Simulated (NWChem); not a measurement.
# AsH3 (arsine): SOGGA11-X/6-31G(d)/def2-SVP (Cartesian functions)

What is the energy change on altering one bond length of AsH3 (arsine) at SOGGA11-X/6-31G*/def2-SVP (Cartesian functions)? 

The results are computed with NWChem 7.3.0.

3 further runs of the same task are left out: 2 that didn't finish, 1 set aside as unsound or not needed.

**Experimental background.**

NIST CCCBDB quotes, for the gas: dipole moment 0.2 D.

How close the calculation comes is told below.

### Step 1. The molecule

AsH3: 4 atoms, total charge 0, spin state singlet. As SMILES, `[AsH3]`. The coordinates come from a PBE0-D4/def2-TZVP relaxation.

Bond lengths: As1–H2 1.522 Å, As1–H3 1.522 Å, As1–H4 1.522 Å. Angles: H2–As1–H3 92.0°, H2–As1–H4 92.0°, H3–As1–H4 92.0°.

### Step 2. The charge distribution at SOGGA11-X/6-31G(d)/def2-SVP (Cartesian functions)

File mymol.nw:

```
start mymol
memory 2200 mb

geometry
zmatrix
  As
  H 1 r2
  H 1 r3 2 a3
  H 1 r4 3 a4 2 d4
variables
  r2 1.521686
  r3 1.521665
  a3 91.98507
  r4 1.52171
  a4 91.98753
  d4 92.058
end
end

basis cartesian
* library 6-31G* except As
As library def2-SVP
end

dft
xc sogga11-x
grid xfine
maxiter 150
end

property
dipole
efield
octupole
end

task dft property
```

The run is started by

```sh
$ nwchem mymol.nw > mymol.out
```

Log, shortened:

```text
[...]
 Group name             C3
[...]
          Wavefunction type:  closed shell.
          No. of atoms     :     4
          No. of electrons :    36
[...]
          Charge           :     0
          Spin multiplicity:     1
[...]
          AO basis - number of functions:    41
[...]
              XC Information
              --------------
                    SOGGA11-X Method XC Functional
                     Hartree-Fock (Exact) Exchange  0.402
                     SOGGA11-X gradient correction  1.000
                   SOGGA11-X Correlation Potential  1.000
[...]
 d= 0,ls=0.0,diis     1  -2237.3879174576 -2.27D+03  9.05D-03  2.31D-01     0.4
[...]
 d= 0,ls=0.0,diis     7  -2237.4001434116 -7.06D-09  1.02D-06  8.77D-10     1.8
         Total DFT energy =    -2237.400143411607
      One electron energy =    -3186.186530607505
           Coulomb energy =      997.811020884049
    Exchange-Corr. energy =      -84.177814779637
 Nuclear repulsion energy =       35.153181091486
[...]
   Dipole moment        0.4765878813 Debye(s)
             DMX        0.0000000000 DMXEFC        0.0000000000
             DMY        0.0000000000 DMYEFC        0.0000000000
             DMZ        0.4765878813 DMZEFC        0.0000000000
   -EFC- dipole         0.0000000000 DEBYE(S)
   Total dipole         0.4765878813 DEBYE(S)
[...]
```

It took 2.3 s on 1 thread of Intel Xeon 6975P-C (Granite Rapids), shared host; peak memory 0.11 GiB.

### Step 3. The distorted shape

File ash3.xyz:

```xyz
4
AsH3 properties
As    -0.130580     0.606910    -0.386710
H      0.435120     0.749610     1.018690
H     -1.068000    -0.705500     0.061100
H      1.019120    -0.293190    -0.815210
```

File ash3.nw:

```
start ash3
title "AsH3 properties"
memory 2200 mb

geometry noautoz
 load ash3.xyz
end

basis
 As library def2-SVP
 H library 6-31G*
end

dft
 xc sogga11-x
 grid xfine
 iterations 150
 print low
end

property
 dipole
 efield
 octupole
end

task dft property
```

The run is started by

```sh
$ nwchem ash3.nw > ash3.out
```

Log, shortened:

```text
[...]
 Group name             Cs
[...]
 d= 0,ls=0.0,diis     1  -2237.3813257887 -2.27D+03  9.03D-03  2.29D-01     0.5
[...]
 d= 0,ls=0.0,diis     7  -2237.3934087221 -3.73D-09  9.95D-07  1.09D-09     2.3
         Total DFT energy =    -2237.393408722069
      One electron energy =    -3183.934026206429
           Coulomb energy =      996.597169245092
    Exchange-Corr. energy =      -84.142936947401
 Nuclear repulsion energy =       34.086385186668
[...]
   Dipole moment        0.4185955180 Debye(s)
             DMX        0.4111641770 DMXEFC        0.0000000000
             DMY       -0.0785253283 DMYEFC        0.0000000000
             DMZ       -0.0000000000 DMZEFC        0.0000000000
   -EFC- dipole         0.0000000000 DEBYE(S)
   Total dipole         0.4185955180 DEBYE(S)
[...]
```

It took 2.8 s on 1 thread of Intel Xeon 6975P-C (Granite Rapids), shared host; peak memory 0.12 GiB.

### Step 4. Outcome

At SOGGA11-X/6-31G*/def2-SVP (Cartesian functions):

| quantity | value |
| --- | --- |
| first shape: total energy | -2237.40014 Eh |
| first shape: dipole moment | 0.48 D |
| first shape: HOMO energy | -8.51 eV |
| first shape: LUMO energy | 1.43 eV |
| first shape: HOMO–LUMO gap | 9.94 eV |
| distorted shape: total energy | -2237.39341 Eh |
| distorted shape: dipole moment | 0.42 D |
| energy change with the As1–H3 bond stretched from 1.522 to 1.674 Å | 0.183 eV |

**Reading.** With the As1–H3 bond stretched from 1.522 to 1.674 Å the energy rises by 0.18 eV (17.7 kJ/mol). The first shape isn't relaxed at this level, so the change isn't measured from a minimum. The measured dipole moment is 0.20 D (NIST CCCBDB); the computed value is 0.28 D (138 %) too high.
